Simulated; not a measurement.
# Cu3Sb: one candidate structure, part 3 of 3

Aim: relax Cu3Sb from this start, structure listed in a database for this formula (Pmmn, No. 59), and see where it ends.

DFT PBE, scalar-relativistic, plane waves, PAW.

### Step 4. Changed: mp_grid.grid [15, 12, 12], xc lda

input.yaml reads:

```yaml
crystal:
  lattice:
    - [4.2573035492, 0.0, 0.0]
    - [0.0, 5.4301799093, 0.0]
    - [0.0, 0.0, 5.2685080075]
  atoms:
    - { symbol: Cu, position: [0.5, 0.0, 0.2707352151] }
    - { symbol: Cu, position: [0.0, 0.5, 0.7292647849] }
    - { symbol: Cu, position: [0.0, 0.246630246, 0.1434846067] }
    - { symbol: Cu, position: [0.5, 0.253369754, 0.8565153933] }
    - { symbol: Cu, position: [0.0, 0.753369754, 0.1434846067] }
    - { symbol: Cu, position: [0.5, 0.746630246, 0.8565153933] }
    - { symbol: Sb, position: [0.0, 0.0, 0.6497237611] }
    - { symbol: Sb, position: [0.5, 0.5, 0.3502762389] }
basis:
  ecutwfc: 420
kpoints:
  mp_grid: { grid: [15, 12, 12] }
hamiltonian:
  xc: lda
scf:
  occupations: { method: gaussian, width: 0.1 }
output:
  forces: true
  eigenvalues: true
  stress: true
```

Command:

```sh
$ dft run input.yaml --threads 1 --pin off --max-ram 2560MiB --backend cpu --events-out ev --progress --plain --runs-dir out
```

Output, shortened:

```text
Warning: RAYON_NUM_THREADS=1 ignored (pool sized by the plan → 1); use --threads N
[...]
Pseudopotentials: kind: paw
Pseudopotential: Cu, paw, valence charge 19, recommended cutoff 420 eV (normal), Cu.paw
Pseudopotential: Sb, paw, valence charge 15, recommended cutoff 420 eV (normal), Sb.paw
Functional definition: SPW92
[...]
Crystal: 8 atoms, lattice volume = 121.797 Å³
Basis set: ecut = 420 eV, 2365 PW (Γ)
[...]
  atom   5  Cu    -0.00000000     0.03291502    -0.11778321
  atom   6  Cu    -0.00000000    -0.03291502     0.11778321
  atom   7  Sb     0.00000000     0.00000000     0.12594202
  atom   8  Sb     0.00000000     0.00000000    -0.12594202
[...]
--- Stress (GPa, compression-positive) ---
      -10.578932       0.000000       0.000000
        0.000000      -9.874959       0.000000
        0.000000       0.000000      -9.023922
  P = ⅓ Tr σ = -9.8259 GPa (-98.259 kbar)
--- Band table (eV; the first three rows and the last of 392) ---
[...]
```

It took 5.2 min on 1 thread of Arm Neoverse V2, shared host; peak memory 2.3 GiB.

```tsv
run	ending	energy change	pressure (GPa)	gap (eV)	force (eV/Å)	cycles	time
step 3	converged	-	0.0	0.00	0.01	-	18 min
variant	converged	not comparable	-9.8	0.00	0.27	9	5.2 min
```

Total energies don't compare across a change of functional; the pressure goes from 0.0 to -9.8 GPa and the largest force goes from 0.01 to 0.27 eV/Å. The k-point mesh changed too.

### Step 5. Results

What follows sums up all 3 parts. Changes of volume or cell count from the first structure of part 1.

Formation energies count from the elements, computed with the same settings in runs not shown here.

| quantity | value |
| --- | --- |
| cell | a = 4.257 Å, b = 5.430 Å, c = 5.269 Å, α = 90.00°, β = 90.00°, γ = 90.00° |
| space group | Pmmn (No. 59) |
| volume | 15.22 Å³/atom |
| gap on the mesh | none (metal) |
| formation energy from the elements | +0.079 eV/atom |

**Reading.** The space group stayed Pmmn, and from the first guess the volume went from 14.88 to 15.22 Å³/atom. The formation energy of +0.08 eV/atom is positive, so the elements lie lower than this structure; another structure of the compound can lie lower. Spin-orbit coupling is left out for Sb.
